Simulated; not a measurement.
# Li vacancy in Li2Se

A defect calculation: Li vacancy in Li2Se, supercell of 48 sites, in the charges 0, -1.

Computed with an electronic-structure code (DFT PBE, scalar-relativistic, plane waves, PAW, unless a step's input says otherwise).

3 further runs of the same task are left out: 3 set aside as unsound or not needed.

## Step 1: The structure to begin with

It takes space group Fm-3m (No. 225, cubic). The conventional cell has a = 6.006 Å, b = 6.006 Å, c = 6.006 Å, α = 90.00°, β = 90.00°, γ = 90.00°. Li (site symmetry -43m) has 4 Se at 2.60 Å as nearest neighbours. Around Se (site symmetry m-3m) lie 8 Li at 2.60 Å.

Coordinates:

```
Li Se
1.0
     0.00000    3.00306    3.00306
     3.00306    0.00000    3.00306
     3.00306    3.00306    0.00000
Li Se
2 1
Cartesian
  4.5046 4.5046 4.5046
  1.5015 1.5015 1.5015
  0.0000 0.0000 0.0000
```

It goes back to an entry of the Materials Project, which need not be the stable form.

This cell was relaxed beforehand with the same method: volume 18.06 Å³/atom, gap on the mesh 2.98 eV.

The host's static dielectric tensor, from an earlier linear-response run, has a mean of 8.21.

The perfect supercell (rows 1 1 -3; -3 1 1; 1 1 1 in vectors of this cell) was computed beforehand with the same settings: E(σ→0) = -94116.2643 eV for 48 atoms, gap 3.66 eV on its own mesh.

## Step 2: Making the defect

The atom at (0.250, 0.750, 0.750) of the supercell is taken out. The other atoms start on their ideal sites. Its neighbours are 4 Se at 2.60 Å, 6 Li at 3.00 Å.

## Step 3: Charge state 0

Input file input.yaml:

```yaml
crystal:
  lattice:
    - [-6.0061205977, -6.0061205977, 6.0061205977]
    - [6.0061205977, -6.0061205977, -6.0061205977]
    - [6.0061205977, 6.0061205977, 6.0061205977]
  atoms:
    - { symbol: Li, position: [0.0, 0.75, 0.0] }
    - { symbol: Li, position: [0.5, 0.5, 0.75] }
    - { symbol: Li, position: [0.25, 0.5, 0.0] }
    - { symbol: Li, position: [0.0, 0.5, 0.25] }
    - { symbol: Li, position: [0.75, 0.75, 0.25] }
    - { symbol: Li, position: [0.5, 0.75, 0.5] }
    - { symbol: Li, position: [0.0, 0.0, 0.75] }
    - { symbol: Li, position: [0.75, 0.25, 0.75] }
    - { symbol: Li, position: [0.5, 0.25, 0.0] }
    - { symbol: Li, position: [0.25, 0.25, 0.25] }
    - { symbol: Li, position: [0.0, 0.25, 0.5] }
    - { symbol: Li, position: [0.75, 0.5, 0.5] }
    - { symbol: Li, position: [0.75, 0.0, 0.0] }
    - { symbol: Li, position: [0.5, 0.0, 0.25] }
    - { symbol: Li, position: [0.25, 0.0, 0.5] }
    - { symbol: Li, position: [0.25, 0.75, 0.25] }
    - { symbol: Li, position: [0.0, 0.75, 0.5], spin: 0.1 }
    - { symbol: Li, position: [0.5, 0.5, 0.25] }
    - { symbol: Li, position: [0.25, 0.5, 0.5], spin: 0.1 }
    - { symbol: Li, position: [0.0, 0.5, 0.75], spin: 0.1 }
    - { symbol: Li, position: [0.75, 0.75, 0.75] }
    - { symbol: Li, position: [0.5, 0.75, 0.0], spin: 0.1 }
    - { symbol: Li, position: [0.0, 0.0, 0.25] }
    - { symbol: Li, position: [0.75, 0.25, 0.25] }
    - { symbol: Li, position: [0.5, 0.25, 0.5] }
    - { symbol: Li, position: [0.25, 0.25, 0.75] }
    - { symbol: Li, position: [0.0, 0.25, 0.0] }
    - { symbol: Li, position: [0.75, 0.5, 0.0] }
    - { symbol: Li, position: [0.75, 0.0, 0.5] }
    - { symbol: Li, position: [0.5, 0.0, 0.75], spin: 0.1 }
    - { symbol: Li, position: [0.25, 0.0, 0.0], spin: 0.1 }
    - { symbol: Se, position: [0.0, 0.5, 0.5], spin: 0.1 }
    - { symbol: Se, position: [0.75, 0.5, 0.75] }
    - { symbol: Se, position: [0.25, 0.25, 0.5] }
    - { symbol: Se, position: [0.0, 0.25, 0.75] }
    - { symbol: Se, position: [0.75, 0.25, 0.0] }
    - { symbol: Se, position: [0.5, 0.5, 0.0] }
    - { symbol: Se, position: [0.25, 0.5, 0.25] }
    - { symbol: Se, position: [0.75, 0.75, 0.5] }
    - { symbol: Se, position: [0.5, 0.0, 0.5] }
    - { symbol: Se, position: [0.25, 0.0, 0.75], spin: 0.1 }
    - { symbol: Se, position: [0.0, 0.0, 0.0] }
    - { symbol: Se, position: [0.75, 0.0, 0.25] }
    - { symbol: Se, position: [0.5, 0.25, 0.25] }
    - { symbol: Se, position: [0.5, 0.75, 0.75], spin: 0.1 }
    - { symbol: Se, position: [0.25, 0.75, 0.0], spin: 0.1 }
    - { symbol: Se, position: [0.0, 0.75, 0.25] }
  host:
    lattice:
      - [0.0, 3.0030602988, 3.0030602988]
      - [3.0030602988, 0.0, 3.0030602988]
      - [3.0030602988, 3.0030602988, 0.0]
    atoms:
      - { symbol: Li, position: [0.75, 0.75, 0.75] }
      - { symbol: Li, position: [0.25, 0.25, 0.25] }
      - { symbol: Se, position: [0.0, 0.0, 0.0] }
basis:
  ecutwfc: 420
  xc_grid: 2
kpoints:
  mp_grid: { grid: [2, 2, 2], shift: [0.5, 0.5, 0.5] }
hamiltonian:
  xc: pbe
scf:
  occupations: { method: gaussian, width: 0.01 }
output:
  forces: true
  stress: false
  eigenvalues: true
  populations: true
  charged_corrections:
    defect_position: [0.25, 0.75, 0.75]
    epsilon: [[8.208, 0.0, 0.0], [0.0, 8.208, 0.0], [0.0, 0.0, 8.208]]
  write_density: true
  write_potential: true
  elf: true
  volumetric_format: npy
magnetization:
  spin_polarized: true
relax:
  adjacent_minimum: "off"
  f_tol: 0.025
  max_steps: 45
```

The run is started by

```
$ dft run input.yaml --threads 4 --pin off --max-ram 6144MiB --backend cpu --events-out ev --progress --plain --runs-dir out
```

What it wrote, cut to the lines that bear on the results:

```text
Warning: RAYON_NUM_THREADS=4 ignored (pool sized by the plan → 4); use --threads N
[...]
Pseudopotentials: kind: paw
Pseudopotential: Li, paw, valence charge 3, recommended cutoff 420 eV (normal), Li.paw
Pseudopotential: Se, paw, valence charge 16, recommended cutoff 420 eV (normal), Se.paw
Functional definition: PBE
[...]
Crystal: 47 atoms, lattice volume = 866.647 Å³
Basis set: ecut = 420 eV, 16949 PW (Γ), exchange–correlation on 144×144×144 points (8 copies of the dense FFT grid, shifted against one another)
Bands: 222, of which v1, the nominal top of the filled ones, is band 175 counted from 1 (174 counted from 0)
Symmetry: 24 space group operations
[...]
relax step   1: F+E_penalty+E_count = -93908.33131496 eV  Δ(F+E_penalty+E_count) = +0.000e0 eV  max|allowed force component| = 2.104e-1 eV/Å  Δτ_max = 0.0000 Å  (12 SCF iters, dr2 threshold 1.56e-5 eV, accepted)
[...]
relax step   2: F+E_penalty+E_count = -93908.45357741 eV  Δ(F+E_penalty+E_count) = -1.223e-1 eV  max|allowed force component| = 6.196e-2 eV/Å  Δτ_max = 0.1510 Å  (7 SCF iters, dr2 threshold 2.77e-6 eV, accepted)
SCF iter   1: F=—  HF=-93908.462200 eV  |F-HF|=—  |Δ(HF+E_count)|=         —  Δρ=1.59e-3 (↑1.18e-3 ↓1.59e-3)  dr2=1.60e-2  dr2_m=1.45e-3  M=1.000 μB ∫|m|=1.058 μB  β_m=0.30  ethr=5.67e-5  ⟨swp⟩=4.5  Hψ=1619  notcnv=0  defer=148
[...]
spin=Collinear: Resta preconditioning applied to the charge; magnetization (m = ρ↑ − ρ↓) channel mixes plain (no charge-response kernel on spin).
```

## Step 4: More of the same log: Li vacancy (site c), charge +0, atoms relaxed at the host's cell

Output, continued, cut to the lines that bear on the results:

```text
SCF iter   2: F=—  HF=-93908.463578 eV  |F-HF|=—  |Δ(HF+E_count)|=   1.38e-3  Δρ=1.12e-3 (↑8.45e-4 ↓1.12e-3)  dr2=7.71e-3  dr2_m=7.25e-4  M=1.000 μB ∫|m|=1.058 μB  β_m=0.64  ethr=4.59e-6  ⟨swp⟩=1.2  Hψ=1025  notcnv=0  defer=148
[...]
  atom   1  Li     0.01115410     0.01115410    -0.01643191
  atom   2  Li    -0.01115410     0.01643191     0.01115410
  atom   3  Li    -0.01643191     0.01115410     0.01115410
  atom   4  Li    -0.01115410    -0.01643191    -0.01115410
  atom   5  Li     0.00000000    -0.00000000     0.00000000
  atom   6  Li    -0.01115410    -0.01115410    -0.01643191
  atom   7  Li     0.01115410     0.01643191    -0.01115410
  atom   8  Li     0.00000000     0.00000000    -0.00000000
[...]
--- Band table (eV) ---
[...]
```

## Step 5: The log goes on: Li vacancy (site c), charge +0, atoms relaxed at the host's cell

The log, continued, cut to the lines that bear on the results:

```text
[...]
--- Relaxed structure (3 steps of the walk, 3 accepted, 0 SCFs on fresh bases) ---
  F+E_penalty+E_count = -93908.46532676 eV   max|allowed force component| = 1.910e-2 eV/Å
  atoms:
    - { symbol: Li, position: [0.0025352414028823045, 0.7499999999999999, 0.0033967199772386714] }
    - { symbol: Li, position: [0.5033967199772386, 0.5025352414028822, 0.7499999999999999] }
[...]
    34     Se     17.1140     0.0427
    35     Se     17.1140     0.0427
    36     Se     17.1140     0.0427
    37     Se     17.1140     0.0427
    38     Se     17.1140     0.0427
    39     Se     17.1140     0.0427
    40     Se     17.0720     0.1294
    41     Se     17.1140     0.0427
    42     Se     17.1140     0.0427
    43     Se     17.1140     0.0427
    44     Se     17.0720     0.1294
    45     Se     17.0720     0.1294
    46     Se     17.1140     0.0427
  spilling = 0.006310 (of n_electrons = 349.000000)
```

Wall time 2.9 min (4 threads of Arm Neoverse V2, shared host); peak memory 3.5 GiB.

The steps of the relaxation:

| step | energy from step 1 (eV/cell) | largest force component (eV/Å) |
| --- | --- | --- |
| 1 | 0.0000 | 0.2104 |
| 2 | -0.1223 | 0.0620 |
| 3 | -0.1340 | 0.0191 |

Step 1 is the start.

The largest move, 0.15 Å, is shared by several atoms, Li22 among them.

Total moment 1.00 μB. The largest moments inside atomic spheres (μB): Se32 (0.07), Se45 (0.07), Se41 (0.07), Se46 (0.07).

For the maps the cell is shifted so that the defect's site lies at its middle.

Density in a lattice plane of the grid's cell (edges 10.40 and 10.40 Å, at 0.505 of the third edge), which holds Li and Se.

Ten even steps from ' ' (0.01 e/Å³) to '@' (38.52 e/Å³):
```
                                                
                                                
                                                
                        --..                    
            ..        --##..      ....          
                                                
                                                
                                                
                                    ....        
::                                ..@@::        
                                    ..          
                                                
                                                
::..                                            
@@..        ..                      ..        ::
..                                              
                                                
                                                
            ::..                                
::        --@@..        ..                      
```
Columns run along the first of these edges and rows up along the second, over one cell in 24 and 20 even steps from the bottom left corner. Atoms in the plane (fractional): Li at (0.25, 0.76), Li at (1.00, 0.00), Li at (0.75, 0.26), Li at (0.50, 0.01), Li at (0.26, 0.27), Li at (0.00, 0.50), Li at (0.73, 0.74), Se at (1.00, 0.25), Se at (0.76, 0.50), Se at (0.50, 0.76), Se at (0.25, 0.01).

ELF in the same plane.

Ten even steps from ' ' (0.00) to '@' (0.99):
```
--  ++####****####==  ......::::              ::
  ..==####%%%%##==..::==**####++::              
    ::==**++::    --##%%%%######==        ..    
      ..    **==  **%%**--++####::  --          
          %%@@==::####--..**%%**  @@@@::        
          ..::  ++%%%%####%%##::  ##--  ....    
      ..      ..==########**--    ..==****++--  
                ::==++++--..  ..**%%%%%%####++..
**==                        ..++####++++####==  
@@##                        --####++..==####..**
::  ....                    ==##%%##**####++  ::
++##**++::                  ==####%%%%##++....::
%%%%####==                  ::==**++::..  ::**##
++**####--  @@%%              ..    **==  **####
  ++%%##..++@@**                  ##@@++..####==
**####++    ..  ....              ::--  ==####**
%%##==....==**##**++::        ..      ..==####%%
::..  ::**##%%%%####==                  ::==**++
++--  **%%##==**%%##::..##==              ..    
@@++::####--..++%%##  %%@@==                  %%
```
Columns run along the first of these edges and rows up along the second, over one cell in 24 and 20 even steps from the bottom left corner. Atoms in the plane (fractional): Li at (0.25, 0.76), Li at (1.00, 0.00), Li at (0.75, 0.26), Li at (0.50, 0.01), Li at (0.26, 0.27), Li at (0.00, 0.50), Li at (0.73, 0.74), Se at (1.00, 0.25), Se at (0.76, 0.50), Se at (0.50, 0.76), Se at (0.25, 0.01).

Both are smooth fields of the valence electrons: close to the nuclei they are not physical.

Spin density (up less down) in a lattice plane of the grid's cell (edges 10.40 and 10.40 Å, at 0.505 of the third edge), which holds Li and Se.

Values in e/Å³, 12 rows by 12 columns:
```
 0.00  0.00  0.00  0.01  0.00  0.00  0.01  0.00  0.00  0.00  0.00  0.00
 0.00  0.00  0.00  0.00  0.00  0.01  0.03  0.01  0.00  0.00  0.00  0.00
 0.00  0.00  0.00  0.00  0.00  0.01 -0.02  0.01  0.00  0.00  0.00  0.00
 0.00  0.00  0.00  0.00  0.00  0.01  0.02  0.00  0.00  0.00  0.00  0.00
 0.00  0.00  0.00  0.00  0.00  0.00  0.00  0.00  0.01  0.01  0.01  0.00
 0.00  0.00  0.00  0.00  0.00  0.00  0.00  0.00  0.02 -0.02  0.03  0.00
 0.00  0.00  0.00  0.00  0.00  0.00  0.00  0.00  0.01  0.01  0.01  0.00
 0.00  0.00  0.00  0.00  0.00  0.00  0.00  0.00  0.00  0.00  0.00  0.00
-0.01  0.01  0.00  0.00  0.00  0.00  0.00  0.00  0.00  0.00  0.00  0.01
 0.00  0.00  0.00  0.00  0.00  0.00  0.00  0.00  0.00  0.00  0.00  0.00
 0.00  0.00  0.00  0.01  0.00  0.00  0.00  0.00  0.00  0.00  0.00  0.00
 0.00  0.00  0.00 -0.01  0.00  0.00  0.00  0.00  0.00  0.00  0.00  0.00
```
Columns run along the first of these edges and rows up along the second, over one cell in 12 and 12 even steps from the bottom left corner. Atoms in the plane (fractional): Li at (0.25, 0.76), Li at (1.00, 0.00), Li at (0.75, 0.26), Li at (0.50, 0.01), Li at (0.26, 0.27), Li at (0.00, 0.50), Li at (0.73, 0.74), Se at (1.00, 0.25), Se at (0.76, 0.50), Se at (0.50, 0.76), Se at (0.25, 0.01).

Maxima of ELF outside the ion cores: 0.84 in the shell around Se, 1.0 Å from Se; 0.81 on the Se–Li line, 1.1 Å from Se.

## Step 6: Charge 0, second spin start

From the relaxed positions the run starts again with a total moment of 3 μB; the lower of the two states is kept.

Input file input.yaml:

```yaml
crystal:
  lattice:
    - [-6.0061205977, -6.0061205977, 6.0061205977]
    - [6.0061205977, -6.0061205977, -6.0061205977]
    - [6.0061205977, 6.0061205977, 6.0061205977]
  atoms:
    - { symbol: Li, position: [0.0025352414, 0.75, 0.00339672] }
    - { symbol: Li, position: [0.50339672, 0.5025352414, 0.75] }
    - { symbol: Li, position: [0.25, 0.5025352414, 0.00339672] }
    - { symbol: Li, position: [-0.00339672, 0.49660328, 0.2491385214] }
    - { symbol: Li, position: [0.75, 0.75, 0.25] }
    - { symbol: Li, position: [0.50339672, 0.75, 0.5025352414] }
    - { symbol: Li, position: [0.0025352414, 0.00339672, 0.75] }
    - { symbol: Li, position: [0.75, 0.25, 0.75] }
    - { symbol: Li, position: [0.4974647586, 0.2508614786, -0.0025352414] }
    - { symbol: Li, position: [0.25, 0.25, 0.25] }
    - { symbol: Li, position: [-0.00339672, 0.2491385214, 0.49660328] }
    - { symbol: Li, position: [0.7491385214, 0.49660328, 0.49660328] }
    - { symbol: Li, position: [0.7508614786, -0.0025352414, -0.0025352414] }
    - { symbol: Li, position: [0.4974647586, -0.0025352414, 0.2508614786] }
    - { symbol: Li, position: [0.25, 0.00339672, 0.5025352414] }
    - { symbol: Li, position: [0.25, 0.75, 0.2555351721] }
    - { symbol: Li, position: [0.0124714613, 0.75, 0.5124714613], spin: 0.3 }
    - { symbol: Li, position: [0.5, 0.5, 0.25] }
    - { symbol: Li, position: [0.25, 0.5124714613, 0.5124714613], spin: 0.3 }
    - { symbol: Li, position: [0.0124714613, 0.5124714613, 0.75], spin: 0.3 }
    - { symbol: Li, position: [0.7555351721, 0.75, 0.75] }
    - { symbol: Li, position: [0.4875285387, 0.75, -0.0124714613], spin: 0.3 }
    - { symbol: Li, position: [0.0, 0.0, 0.25] }
    - { symbol: Li, position: [0.7444648279, 0.2444648279, 0.2444648279] }
    - { symbol: Li, position: [0.5, 0.25, 0.5] }
    - { symbol: Li, position: [0.25, 0.2555351721, 0.75] }
    - { symbol: Li, position: [0.0, 0.25, 0.0] }
    - { symbol: Li, position: [0.75, 0.5, 0.0] }
    - { symbol: Li, position: [0.75, 0.0, 0.5] }
    - { symbol: Li, position: [0.4875285387, -0.0124714613, 0.75], spin: 0.3 }
    - { symbol: Li, position: [0.25, -0.0124714613, -0.0124714613], spin: 0.3 }
    - { symbol: Se, position: [-0.0100572974, 0.4899427026, 0.4899427026], spin: 0.3 }
    - { symbol: Se, position: [0.7529485491, 0.5001967479, 0.75] }
    - { symbol: Se, position: [0.25, 0.2529485491, 0.5001967479] }
    - { symbol: Se, position: [0.0001967479, 0.2529485491, 0.75] }
    - { symbol: Se, position: [0.7470514509, 0.2470514509, -0.0027518011] }
    - { symbol: Se, position: [0.4998032521, 0.5027518011, -0.0001967479] }
    - { symbol: Se, position: [0.25, 0.5001967479, 0.2529485491] }
    - { symbol: Se, position: [0.7529485491, 0.75, 0.5001967479] }
    - { symbol: Se, position: [0.4998032521, -0.0001967479, 0.5027518011] }
    - { symbol: Se, position: [0.25, 0.0100572974, 0.75], spin: 0.3 }
    - { symbol: Se, position: [0.0027518011, -0.0001967479, -0.0001967479] }
    - { symbol: Se, position: [0.7470514509, -0.0027518011, 0.2470514509] }
    - { symbol: Se, position: [0.4972481989, 0.2470514509, 0.2470514509] }
    - { symbol: Se, position: [0.5100572974, 0.75, 0.75], spin: 0.3 }
    - { symbol: Se, position: [0.25, 0.75, 0.0100572974], spin: 0.3 }
    - { symbol: Se, position: [0.0001967479, 0.75, 0.2529485491] }
  host:
    lattice:
      - [0.0, 3.0030602988, 3.0030602988]
      - [3.0030602988, 0.0, 3.0030602988]
      - [3.0030602988, 3.0030602988, 0.0]
    atoms:
      - { symbol: Li, position: [0.75, 0.75, 0.75] }
      - { symbol: Li, position: [0.25, 0.25, 0.25] }
      - { symbol: Se, position: [0.0, 0.0, 0.0] }
basis:
  ecutwfc: 420
  xc_grid: 2
kpoints:
  mp_grid: { grid: [2, 2, 2], shift: [0.5, 0.5, 0.5] }
hamiltonian:
  xc: pbe
scf:
  occupations: { method: gaussian, width: 0.01 }
output:
  forces: true
  stress: false
  eigenvalues: true
  populations: true
  charged_corrections:
    defect_position: [0.25, 0.75, 0.75]
    epsilon: [[8.208, 0.0, 0.0], [0.0, 8.208, 0.0], [0.0, 0.0, 8.208]]
  write_density: true
  write_potential: true
  elf: true
  volumetric_format: npy
magnetization:
  spin_polarized: true
relax:
  adjacent_minimum: "off"
  f_tol: 0.025
  max_steps: 45
```

The run is started by

```
$ dft run input.yaml --threads 4 --pin off --max-ram 6144MiB --backend cpu --events-out ev --progress --plain --runs-dir out
```

What it wrote, cut to the lines that bear on the results:

```text
Warning: RAYON_NUM_THREADS=4 ignored (pool sized by the plan → 4); use --threads N
[...]
Pseudopotentials: kind: paw
Pseudopotential: Li, paw, valence charge 3, recommended cutoff 420 eV (normal), Li.paw
Pseudopotential: Se, paw, valence charge 16, recommended cutoff 420 eV (normal), Se.paw
Functional definition: PBE
[...]
Crystal: 47 atoms, lattice volume = 866.647 Å³
[...]
relax step   2: F+E_penalty+E_count = -93908.46532677 eV  Δ(F+E_penalty+E_count) = -3.665e-7 eV  max|allowed force component| = 1.911e-2 eV/Å  Δτ_max = 0.0000 Å  (4 SCF iters, accepted)
SCF converged after 4 iterations
Magnetization: 1.0000 μB (175.0000 up, 174.0000 down)
Absolute magnetization: 1.0255 μB (∫|ρ↑−ρ↓|, with the PAW one-centre terms)
Spin contamination: 0.0003 ħ² per cell (⟨S²⟩ above its minimum at these occupations)
```

## Step 7: The output, continued: Li vacancy (site c), charge +0, atoms relaxed at the host's cell, started again with a moment of 3 muB

Output, continued, cut to the lines that bear on the results:

```text
[...]
Free energy (F): -93908.465327 eV
[...]
E sigma→0 (E₀):  -93908.464002 eV
Entropy (-TS):   -0.002650 eV (-0.056 meV/atom)
Fermi energy:    3.105756 eV
[...]
--- Forces (eV/Å), atoms counted from 1 ---
  atom   1  Li     0.01114986     0.01114986    -0.01643266
  atom   2  Li    -0.01114986     0.01643266     0.01114986
  atom   3  Li    -0.01643266     0.01114986     0.01114986
  atom   4  Li    -0.01114986    -0.01643266    -0.01114986
  atom   5  Li     0.00000000    -0.00000000     0.00000000
  atom   6  Li    -0.01114986    -0.01114986    -0.01643266
  atom   7  Li     0.01114986     0.01643266    -0.01114986
  atom   8  Li     0.00000000    -0.00000000    -0.00000000
[...]
--- Band table (eV) ---
[...]
```

(Part 1 of 4 ends here.)
